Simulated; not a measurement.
**A workflow on HI (hydrogen iodide)**

Aim: a structure relaxation (singlet HI, r2SCANh/x2c-SVPall), then the harmonic vibrations (singlet HI, r2SCANh/x2c-SVPall), then a single-point energy (singlet HI, MP2/STO-3G), then the energy (doublet HI+, UMP2/STO-3G), then a structure relaxation (doublet HI+, U-r2SCANh/x2c-SVPall) of HI. 

The results are computed with an electronic-structure code.

**Experimental background.**

NIST CCCBDB quotes, for the gas: dipole moment 0.45 D.

The results are compared with them further down.

**1. The molecule**

HI: 2 atoms, total charge 0, spin state singlet. SMILES: `I`. All atoms were displaced at random from a relaxed shape. The run starts from this shape.

Bond lengths: I1–H2 1.633 Å.

**2. A geometry optimisation at r2SCANh/x2c-SVPall (sfX2C) (run 1)**

File input.yaml:

```yaml
basis:
  gaussian:
    orbitals: x2c-SVPall.json
crystal:
  periodic: [false, false, false]
  atoms:
    - symbol: I
      position_ang: [-0.749490, 0.233413, -0.310933]
    - symbol: H
      position_ang: [0.702382, -0.147242, 0.332765]
hamiltonian:
  xc: {name: r2SCANh}
relax: {}
```

The basis set x2c-SVPall is read from a file made from the Basis Set Exchange's data (not shown).

Started as:

```
$ dft run input.yaml --threads 1 --pin off --max-ram 2610MiB --events-out events.jsonl --progress --plain --runs-dir runs
```

Output, cut to the lines that bear on the results:

```text
Warning: RAYON_NUM_THREADS=1 ignored (pool sized by the plan → 1); use --threads N
[...]
Functional definition: r2SCANh
  name "r2SCANh"
[...]
584 factors; integrals over basis functions are off by at most 2.3e-4 eV
[...]
mean field -193625.25887131 eV, -7115.5970196063 hartree, gradient 2.5e-6 eV, S^2 0.000000; 0 other end points of the search recorded, 0 dependent functions left out
[...]
reference -193625.25887598 eV, -7115.5970197779 hartree; 27, 27 occupied and 14, 14 virtual orbitals, 584 factors
relax step   1: F+E_penalty+E_count = -193625.25887131 eV  Δ(F+E_penalty+E_count) = +0.000e0 eV  max|allowed force component| = 3.622e-1 eV/Å  Δτ_max = 0.0000 Å  (23 SCF iters, accepted)
[...]
relax step   2: F+E_penalty+E_count = -193625.26197320 eV  Δ(F+E_penalty+E_count) = -3.102e-3 eV  max|allowed force component| = 2.030e-1 eV/Å  Δτ_max = 0.0159 Å  (23 SCF iters, accepted)
[...]
relax step   3: F+E_penalty+E_count = -193625.26320876 eV  Δ(F+E_penalty+E_count) = -1.236e-3 eV  max|allowed force component| = 4.190e-3 eV/Å  Δτ_max = 0.0053 Å  (23 SCF iters, accepted)
584 factors; integrals over basis functions are off by at most 2.0e-4 eV
[...]
mean field -193625.26320876 eV, -7115.5971790047 hartree, gradient 3.3e-5 eV, S^2 0.000000; 1 other end points of the search recorded, 0 dependent functions left out
[...]
reference -193625.26321341 eV, -7115.5971791755 hartree; 27, 27 occupied and 14, 14 virtual orbitals, 584 factors
Total energy: -193625.26321341 eV, -7115.5971791755 hartree
Relativity: scalar
Atom 0 at    -0.740068     0.230943    -0.306756 Å, force    -0.004190     0.001098    -0.001857 eV/Å
Atom 1 at     0.692960    -0.144772     0.328588 Å, force     0.004190    -0.001098     0.001857 eV/Å
Dipole moment:     0.123028    -0.032256     0.054545 e Å
```

It took 7.5 s on 1 thread of Arm Neoverse V1, shared host; peak memory 0.1 GiB.

Step by step:

| step | energy from the first frame kept (eV) | largest force (eV/Å) |
| --- | --- | --- |
| 1 | 0.0000 | 0.4074 |
| 2 | -0.0031 | 0.2283 |
| 3 | -0.0043 | 0.0047 |

After the run. Bond lengths: I1–H2 1.612 Å.

**3. Vibrational wavenumbers at r2SCANh/x2c-SVPall (sfX2C) (run 2)**

File in.yaml:

```yaml
crystal:
  periodic: [false, false, false]
  atoms:
    - {symbol: I, position_ang: [-0.740068, 0.230943, -0.306756]}
    - {symbol: H, position_ang: [0.692960, -0.144772, 0.328588]}
basis:
  gaussian:
    orbitals: x2c-SVPall.json
magnetization:
  spin_polarized: false
phonons:
  amplitude: 0.001
  temperatures: {t_min: 200, t_max: 1000, t_step: 200}
hamiltonian:
  xc: {name: r2SCANh}
```

The basis set x2c-SVPall is read from a file made from the Basis Set Exchange's data (not shown).

Started as:

```
$ dft run in.yaml --threads 1 --pin off --max-ram 2610MiB --events-out events.jsonl --progress --plain --runs-dir runs
```

Output:

```text
Warning: RAYON_NUM_THREADS=1 ignored (pool sized by the plan → 1); use --threads N
[... 79 lines left out ...]
Total energy: -193625.26321341 eV, -7115.5971791756 hartree
[... 3 lines left out ...]
Dipole moment:     0.123029    -0.032256     0.054546 e Å
Vibrations: 2355.77 cm⁻¹, zero-point energy 0.146039 eV
```

It took 17 s on 1 thread of Arm Neoverse V1, shared host; peak memory 0.1 GiB.

**4. A single-point energy at MP2/STO-3G (run 3)**

File run.yaml:

```yaml
crystal:
  periodic: [false, false, false]
  atoms:
    - {symbol: I, position_ang: [-0.740068, 0.230943, -0.306756]}
    - {symbol: H, position_ang: [0.692960, -0.144772, 0.328588]}
basis:
  gaussian:
    orbitals: STO-3G
correlation:
  method: mp2
output: {orbitals: {seedname: orbitals}}
```

Started as:

```
$ dft run run.yaml --threads 1 --pin off --max-ram 2610MiB --events-out events.jsonl --progress --plain --runs-dir runs
```

Output:

```text
Warning: RAYON_NUM_THREADS=1 ignored (pool sized by the plan → 1); use --threads N
Functional definition: HF
  name "HF"
  exchange = exact_x
  correlation = 0
289 factors; integrals over basis functions are off by at most 1.8e-5 eV
mean field evaluation 1: about -186431.5882 eV, gradient 9.5e0 eV
mean field evaluation 2: about -186431.5888 eV, gradient 9.5e0 eV
mean field evaluation 4: about -186432.1370 eV, gradient 3.1e-2 eV
mean field evaluation 8: about -186432.1368 eV, gradient 2.7e-6 eV
mean field -186432.13676831 eV, -6851.2546579946 hartree, gradient 2.7e-6 eV, S^2 0.000000; 0 other end points of the search recorded, 0 dependent functions left out
18 core orbitals not correlated: weight in the atoms' cores, before any rotation towards them, 1.000 or more for the frozen orbitals, at most 0.000 for the correlated occupied ones
reference -186432.13676831 eV, -6851.2546579946 hartree; 9, 9 occupied and 1, 1 virtual orbitals, 289 factors
second order -0.36863540 eV of doubles, -0.00000000 eV of singles
Total energy: -186432.50540371 eV, -6851.2682050955 hartree
```

Run time: 0.16 s. Hardware: 1 thread of Arm Neoverse V1, shared host.

**5. The doublet cation: a single-point energy at UMP2/STO-3G (run 4)**

File input.yaml:

```yaml
basis:
  gaussian: {orbitals: STO-3G}
crystal:
  periodic: [false, false, false]
  atoms:
    - {symbol: I, position_ang: [-0.740068, 0.230943, -0.306756]}
    - {symbol: H, position_ang: [0.692960, -0.144772, 0.328588]}
total_charge: 1
magnetization: {spin_polarized: true, initial_magnetization: 1}
correlation: {method: mp2}
```

Started as:

```
$ dft run input.yaml --threads 1 --pin off --max-ram 2610MiB --events-out events.jsonl --progress --plain --runs-dir runs
```

Output:

```text
Warning: RAYON_NUM_THREADS=1 ignored (pool sized by the plan → 1); use --threads N
[... 4 set-up lines as earlier in the session ...]
289 factors; integrals over basis functions are off by at most 1.8e-5 eV
mean field evaluation 1: about -186424.0719 eV, gradient 4.6e0 eV
mean field evaluation 2: about -186424.0717 eV, gradient 4.6e0 eV
mean field evaluation 4: about -186424.3255 eV, gradient 2.8e-1 eV
mean field evaluation 8: about -186424.3280 eV, gradient 3.3e-7 eV
mean field evaluation 16: about -186424.3280 eV, gradient 2.5e-3 eV
mean field -186424.32795195 eV, -6850.9676892860 hartree, gradient 1.9e-6 eV, S^2 0.753706; 2 other end points of the search recorded, 0 dependent functions left out
18 core orbitals not correlated: weight in the atoms' cores, before any rotation towards them, 1.000 or more for the frozen orbitals, at most 0.000 for the correlated occupied ones
reference -186424.32795195 eV, -6850.9676892860 hartree; 9, 8 occupied and 1, 2 virtual orbitals, 289 factors
second order -0.34903391 eV of doubles, -0.00000000 eV of singles
Total energy: -186424.67698586 eV, -6850.9805160457 hartree
```

It took 0.28 s on 1 thread of Arm Neoverse V1, shared host.

**6. The doublet cation: a geometry optimisation at U-r2SCANh/x2c-SVPall (sfX2C) (run 5)**

File run.yaml:

```yaml
crystal:
  periodic: [false, false, false]
  atoms:
    - {symbol: I, position_ang: [-0.740068, 0.230943, -0.306756]}
    - {symbol: H, position_ang: [0.692960, -0.144772, 0.328588]}
basis:
  gaussian: {orbitals: x2c-SVPall.json}
total_charge: 1
magnetization: {spin_polarized: true, initial_magnetization: 1}
hamiltonian: {xc: {name: r2SCANh}}
relax: {}
```

The basis set x2c-SVPall is read from a file made from the Basis Set Exchange's data (not shown).

Started as:

```
$ dft run run.yaml --threads 1 --pin off --max-ram 2610MiB --events-out events.jsonl --progress --plain --runs-dir runs
```

Output, cut to the lines that bear on the results:

```text
Warning: RAYON_NUM_THREADS=1 ignored (pool sized by the plan → 1); use --threads N
[...]
[... 2 set-up lines as earlier in the session ...]
[...]
582 factors; integrals over basis functions are off by at most 2.0e-4 eV
[...]
mean field -193614.66634228 eV, -7115.2077513445 hartree, gradient 6.2e-5 eV, S^2 0.753624; 1 other end points of the search recorded, 0 dependent functions left out
[...]
reference -193614.66634759 eV, -7115.2077515397 hartree; 27, 26 occupied and 14, 15 virtual orbitals, 582 factors
relax step   1: F+E_penalty+E_count = -193614.66634228 eV  Δ(F+E_penalty+E_count) = +0.000e0 eV  max|allowed force component| = 4.242e-1 eV/Å  Δτ_max = 0.0000 Å  (38 SCF iters, accepted)
[...]
relax step   2: F+E_penalty+E_count = -193614.67122781 eV  Δ(F+E_penalty+E_count) = -4.886e-3 eV  max|allowed force component| = 1.530e-1 eV/Å  Δτ_max = 0.0170 Å  (27 SCF iters, accepted)
[...]
relax step   3: F+E_penalty+E_count = -193614.67205269 eV  Δ(F+E_penalty+E_count) = -8.249e-4 eV  max|allowed force component| = 3.499e-3 eV/Å  Δτ_max = 0.0049 Å  (28 SCF iters, accepted)
582 factors; integrals over basis functions are off by at most 2.3e-4 eV
mean field -193614.67205269 eV, -7115.2079611983 hartree, gradient 2.8e-5 eV, S^2 0.753710; 2 other end points of the search recorded, 0 dependent functions left out
[...]
reference -193614.67205803 eV, -7115.2079613942 hartree; 27, 26 occupied and 14, 15 virtual orbitals, 582 factors
Total energy: -193614.67205803 eV, -7115.2079613942 hartree
Relativity: scalar
Atom 0 at    -0.750812     0.233760    -0.311520 Å, force    -0.003499     0.000917    -0.001551 eV/Å
Atom 1 at     0.703704    -0.147589     0.333352 Å, force     0.003499    -0.000917     0.001551 eV/Å
Dipole moment:     0.223972    -0.058722     0.099300 e Å
```

Wall time 13 s (1 thread of Arm Neoverse V1, shared host); peak memory 0.14 GiB.

The path in brief:

```csv
step,energy from the first frame kept (eV),largest force (eV/Å)
1,0.0000,0.4772
2,-0.0049,0.1721
3,-0.0057,0.0039
```

After the run. Bond lengths: I1–H2 1.636 Å.

**7. Outcome**

| quantity | value |
| --- | --- |
| run 1, r2SCANh/x2c-SVPall: total energy at the end | -7115.59718 Eh |
| run 1, r2SCANh/x2c-SVPall: dipole moment | 0.66 D |
| run 1, r2SCANh/x2c-SVPall: bond length | 1.612 Å |
| run 2, r2SCANh/x2c-SVPall: largest force on an atom | 0.005 eV/Å |
| run 2, r2SCANh/x2c-SVPall: harmonic wavenumber | 2356 cm⁻¹ |
| run 2, r2SCANh/x2c-SVPall: zero-point energy | 14.1 kJ/mol |
| run 3, MP2/STO-3G: total energy | -6851.26821 Eh |
| run 3, MP2/STO-3G: HOMO energy (Hartree–Fock orbitals) | -7.96 eV |
| run 3, MP2/STO-3G: LUMO energy (Hartree–Fock orbitals) | 9.15 eV |
| run 3, MP2/STO-3G: HOMO–LUMO gap (Hartree–Fock orbitals) | 17.12 eV |
| run 3, MP2/STO-3G: correlation energy (18 core orbitals frozen) | -13.5 mEh |
| doublet cation, run 4: total energy | -6850.98052 Eh |
| doublet cation, run 4: correlation energy (18 core orbitals frozen) | -12.8 mEh |
| doublet cation, run 4: ⟨S²⟩ of the reference determinant | 0.754 |
| doublet cation, run 5: total energy at the end | -7115.20796 Eh |
| doublet cation, run 5: bond length | 1.636 Å |
| doublet cation, run 5: ⟨S²⟩ | 0.754 |
| vertical ionisation energy (to the doublet cation), MP2/STO-3G | 7.828 eV |
| adiabatic ionisation energy (to the doublet cation, no zero-point term), r2SCANh/x2c-SVPall | 10.591 eV |

At MP2/STO-3G: removing an electron at fixed nuclei costs 7.83 eV (755 kJ/mol). In a minimal basis such a difference can be off by several eV, whatever the method. At r2SCANh/x2c-SVPall: the adiabatic ionisation energy (to the doublet cation, no zero-point term) is 10.59 eV (244 kcal/mol). The optimisation (run 1, r2SCANh/x2c-SVPall) took 2 steps and changed the energy by -0.004 eV. The one mode (run 2, r2SCANh/x2c-SVPall) is real, so the shape is a minimum at this level. At r2SCANh/x2c-SVPall: The measured dipole moment is 0.45 D (NIST CCCBDB); the computed value is 0.21 D (48 %) too high.
